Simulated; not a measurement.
# C₃H₈SSi: inputs that go wrong

3 inputs were typed for C₃H₈SSi. Each is run as it stands; the log then has to tell whether the result can be used.

Method: the settings change from run to run; program: unnamed code, Gaussian basis.

**1. The geometry**

The structure was relaxed beforehand with PBE0-D4 in a triple-zeta def2 set.

13 atoms, charge 0, spin multiplicity 1.

Atoms are counted from 1 here; the program's logs count them from 0.

Bond lengths: C1–C2 1.326 Å, C1–H6 1.084 Å, C1–H7 1.084 Å, C2–S3 1.759 Å, C2–H8 1.086 Å, S3–Si4 2.141 Å, Si4–C5 1.863 Å, Si4–H9 1.489 Å, Si4–H10 1.488 Å, C5–H11 1.093 Å, C5–H12 1.092 Å, C5–H13 1.092 Å. Angles: C2–C1–H6 122.0°, C2–C1–H7 120.3°, H6–C1–H7 117.7°, C1–C2–S3 123.2°, C1–C2–H8 120.8°, S3–C2–H8 115.9°, C2–S3–Si4 99.8°, S3–Si4–C5 107.4°, S3–Si4–H9 107.9°, S3–Si4–H10 110.7°, C5–Si4–H9 112.0°, C5–Si4–H10 111.0°, H9–Si4–H10 107.8°, Si4–C5–H11 110.1°, Si4–C5–H12 110.8°, Si4–C5–H13 110.9°, H11–C5–H12 108.1°, H11–C5–H13 108.5° and more.

**2. Attempt 1**

Input file in.yaml:

```yaml
crystal:
  periodic: [false, false, false]
  atoms:
    - {symbol: C, position_ang: [-0.845467, 2.500764, 1.690784]}
    - {symbol: C, position_ang: [-0.551259, 1.709603, 0.667598]}
    - {symbol: S, position_ang: [0.690687, 0.466153, 0.737812]}
    - {symbol: Si, position_ang: [-0.112963, -0.930223, -0.672731]}
    - {symbol: C, position_ang: [1.213164, -2.190296, -1.025141]}
    - {symbol: H, position_ang: [-0.369893, 2.389607, 2.658421]}
    - {symbol: H, position_ang: [-1.573644, 3.294791, 1.575182]}
    - {symbol: H, position_ang: [-1.039936, 1.838879, -0.294098]}
    - {symbol: H, position_ang: [-0.503887, -0.173891, -1.894701]}
    - {symbol: H, position_ang: [-1.336322, -1.580760, -0.130706]}
    - {symbol: H, position_ang: [0.845692, -2.933765, -1.736713]}
    - {symbol: H, position_ang: [1.505316, -2.711720, -0.111062]}
    - {symbol: H, position_ang: [2.099012, -1.713942, -1.449545]}
basis:
  gaussian: {orbitals: aug-cc-pVTZ}
hamiltonian: {xc: {name: HF}}
correlation: {active_space: {window: {electrons: 3, orbitals: 2}}}
```

Run with:

```
$ dft run in.yaml --threads 4 --pin off --events-out ev --progress --plain --max-ram 10444MiB
```

The program printed:

```text
Functional definition: HF
  name "HF"
  cite "Fock, Z. Phys. 61, 126 (1930) doi:10.1007/BF01340294"
  parent pbe
  exchange = exact_x
  correlation = 0
2359 factors; integrals over basis functions are off by at most 9.1e-4 eV
mean field evaluation 1: about -21895.5173 eV, gradient 3.8e1 eV
mean field evaluation 2: about -21895.7018 eV, gradient 3.8e1 eV
mean field evaluation 4: about -21899.8646 eV, gradient 3.8e0 eV
mean field evaluation 8: about -21899.9383 eV, gradient 3.0e-1 eV
mean field -21899.93929654 eV, -804.8079248360 hartree, gradient 6.1e-6 eV, S^2 0.000000; 0 other end points of the search recorded, 0 dependent functions left out
reference -21899.93929654 eV, -804.8079248360 hartree; 28, 28 occupied and 394, 394 virtual orbitals, 2359 factors
Error: 3 electrons in 2 orbitals form no window around the highest filled level of the reference
```

Wall time 11 s (4 threads of Arm Neoverse V2, shared host); peak memory 2.2 GiB.

Diagnosis: The run stopped with an error. The active space doesn't fit the electrons. Cure: choose a window whose electrons and orbitals fit the reference.

**3. Attempt 2**

Input file in.yaml:

```yaml
crystal:
  periodic: [false, false, false]
  atoms:
    - {symbol: C, position_ang: [-1.597701, 4.725761, 3.195119]}
    - {symbol: C, position_ang: [-1.041728, 3.230683, 1.261578]}
    - {symbol: S, position_ang: [1.305210, 0.880902, 1.394262]}
    - {symbol: Si, position_ang: [-0.213469, -1.757867, -1.271278]}
    - {symbol: C, position_ang: [2.292548, -4.139060, -1.937237]}
    - {symbol: H, position_ang: [-0.698997, 4.515704, 5.023689]}
    - {symbol: H, position_ang: [-2.973757, 6.226255, 2.976664]}
    - {symbol: H, position_ang: [-1.965196, 3.474979, -0.555764]}
    - {symbol: H, position_ang: [-0.952209, -0.328607, -3.580467]}
    - {symbol: H, position_ang: [-2.525283, -2.987204, -0.246998]}
    - {symbol: H, position_ang: [1.598127, -5.544014, -3.281913]}
    - {symbol: H, position_ang: [2.844636, -5.124411, -0.209877]}
    - {symbol: H, position_ang: [3.966560, -3.238882, -2.739244]}
basis:
  gaussian: {orbitals: def2-mTZVPP, nuclear_model: gaussian}
hamiltonian: {xc: {name: rPW86-PBE}, pseudopotentials: {relativity: none}}
accuracy: high
output: {forces: true}
```

The command is unchanged.

The program printed, shortened:

```text
Functional definition: rPW86-PBE
  name "rPW86-PBE"
  cite "Murray, Lee & Langreth, J. Chem. Theory Comput. 5, 2754 (2009) doi:10.1021/ct900365q"
  cite "Perdew, Burke & Ernzerhof, Phys. Rev. Lett. 77, 3865 (1996) doi:10.1103/PhysRevLett.77.3865"
  parent pbe
[...]
2912 factors; integrals over basis functions are off by at most 9.9e-8 eV
[...]
mean field -21939.38858933 eV, -806.2576596062 hartree, gradient 2.4e-8 eV, S^2 0.000000; 10 other end points of the search recorded, 0 dependent functions left out
[...]
reference -21939.38861153 eV, -806.2576604219 hartree; 28, 28 occupied and 123, 123 virtual orbitals, 2912 factors
Total energy: -21939.38861153 eV, -806.2576604219 hartree
Atom 0 at    -1.597701     4.725761     3.195119 Å, force    -0.381937     0.690761     0.556830 eV/Å
Atom 1 at    -1.041728     3.230683     1.261578 Å, force    -0.579189     0.341863    -1.030323 eV/Å
[...]
Atom 3 at    -0.213469    -1.757867    -1.271278 Å, force    -0.923761     0.021093    -0.473543 eV/Å
Atom 4 at     2.292548    -4.139060    -1.937237 Å, force     1.457065    -1.392917    -0.370417 eV/Å
Atom 5 at    -0.698997     4.515704     5.023689 Å, force    -1.262480     0.404766    -2.348990 eV/Å
Atom 6 at    -2.973757     6.226255     2.976664 Å, force     1.835446    -1.887999     0.510190 eV/Å
Atom 7 at    -1.965196     3.474979    -0.555764 Å, force     1.113705    -0.256296     2.388607 eV/Å
Atom 8 at    -0.952209    -0.328607    -3.580467 Å, force     0.414302    -0.825985     1.355875 eV/Å
Atom 9 at    -2.525283    -2.987204    -0.246998 Å, force     1.340453     0.741383    -0.591464 eV/Å
Atom 10 at     1.598127    -5.544014    -3.281913 Å, force     0.948020     1.858057     1.786882 eV/Å
Atom 11 at     2.844636    -5.124411    -0.209877 Å, force    -0.718618     1.311242    -2.342952 eV/Å
Atom 12 at     3.966560    -3.238882    -2.739244 Å, force    -2.238834    -1.244239     1.078755 eV/Å
Dipole moment:    -0.272292     0.075290    -0.028382 e Å
```

Wall time 22 s (4 threads of Arm Neoverse V2, shared host).

Diagnosis: It ended without an error, which proves nothing about the input. The coordinates are in bohr but typed as ångström. The shortest distance is 2.05 Å (C1–H7), against 1.08 Å in the relaxed molecule. Its energy is no property of the relaxed molecule. To mend it, take the coordinates from the file in ångström.

**4. Attempt 3**

Input file in.yaml:

```yaml
crystal:
  periodic: [false, false, false]
  atoms:
    - {symbol: C, position_ang: [-0.845467, 2.500764, 1.690784]}
    - {symbol: C, position_ang: [-0.551259, 1.709603, 0.667598]}
    - {symbol: S, position_ang: [0.690687, 0.466153, 0.737812]}
    - {symbol: Si, position_ang: [-0.112963, -0.930223, -0.672731]}
    - {symbol: C, position_ang: [1.213164, -2.190296, -1.025141]}
    - {symbol: H, position_ang: [-0.369893, 2.389607, 2.658421]}
    - {symbol: H, position_ang: [-1.573644, 3.294791, 1.575182]}
    - {symbol: H, position_ang: [-1.039936, 1.838879, -0.294098]}
    - {symbol: H, position_ang: [-0.503887, -0.173891, -1.894701]}
    - {symbol: H, position_ang: [-1.336322, -1.580760, -0.130706]}
    - {symbol: H, position_ang: [0.845692, -2.933765, -1.736713]}
    - {symbol: H, position_ang: [1.505316, -2.711720, -0.111062]}
    - {symbol: H, position_ang: [2.099012, -1.713942, -1.449545]}
basis:
  gaussian: {orbitals: aug-cc-pVDZ, nuclear_model: gaussian}
total_charge: -1
magnetization: {spin_polarized: true, initial_magnetization: 1}
hamiltonian: {xc: {name: CCSD(T)}, dispersion: d4}
```

Same command.

The program printed:

```text
Error: YAML parse error: error: line 21 column 19: hamiltonian.xc: no functional is named "CCSD(T)"; the names, which are not case-sensitive, are SVWN5, SPW92, PBE, PBE0, PBEsol, revPBE, revPBE0, RPBE, rPW86-PBE, HSE06, wPBEh, LC-wPBE, HISS, HF, BLYP, B3LYP, B3LYP5, BHLYP, CAM-B3LYP, r2SCAN, r2SCANh, r2SCAN0, r2SCAN50, B97, wB97, wB97X, wB97X-V, B97M-V, wB97M-V, B2PLYP, B2GP-PLYP, PBE0-DH, PBE-QIDH
  --> <input>:21:19
   |
19 | total_charge: -1
20 | magnetization: {spin_polarized: true, initial_magnetization: 1}
21 | hamiltonian: {xc: {name: CCSD(T)}, dispersion: d4}
   |                   ^ hamiltonian.xc: no functional is named "CCSD(T)"; the names, which are not case-sensitive, are SVWN5, SPW92, PBE, PBE0, PBEsol, revPBE, revPBE0, RPBE, rPW86-PBE, HSE06, wPBEh, LC-wPBE, HISS, HF, BLYP, B3LYP, B3LYP5, BHLYP, CAM-B3LYP, r2SCAN, r2SCANh, r2SCAN0, r2SCAN50, B97, wB97, wB97X, wB97X-V, B97M-V, wB97M-V, B2PLYP, B2GP-PLYP, PBE0-DH, PBE-QIDH
```

Run time: 0.05 s. Hardware: 4 threads of Arm Neoverse V2, shared host.

What is wrong: The program refused the input. The method's name isn't one that the program takes here. It also asks for charge -1 and multiplicity 2, another species or state than the molecule above. Cure: set xc to hf, put the coupled-cluster method under correlation, and drop any dispersion key, and set charge and spin to those of the species named.

**5. Summary**

```csv
attempt,level,ended,cause,time
1,HF/aug-cc-pVTZ,stopped by an error,the active space doesn't fit the electrons,11 s
2,rPW86-PBE/def2-mTZVPP,converged,the coordinates are in bohr but typed as ångström,22 s
3,CCSD(T)/aug-cc-pVDZ,refused,the method's name isn't one that the program takes here,0.05 s
```

1 stopped by an error, 1 converged, 1 refused. A refusal costs next to no computing time. The dangerous case is the input that converges on a wrong geometry, charge, spin, basis or grid: often only a look at the input shows it.
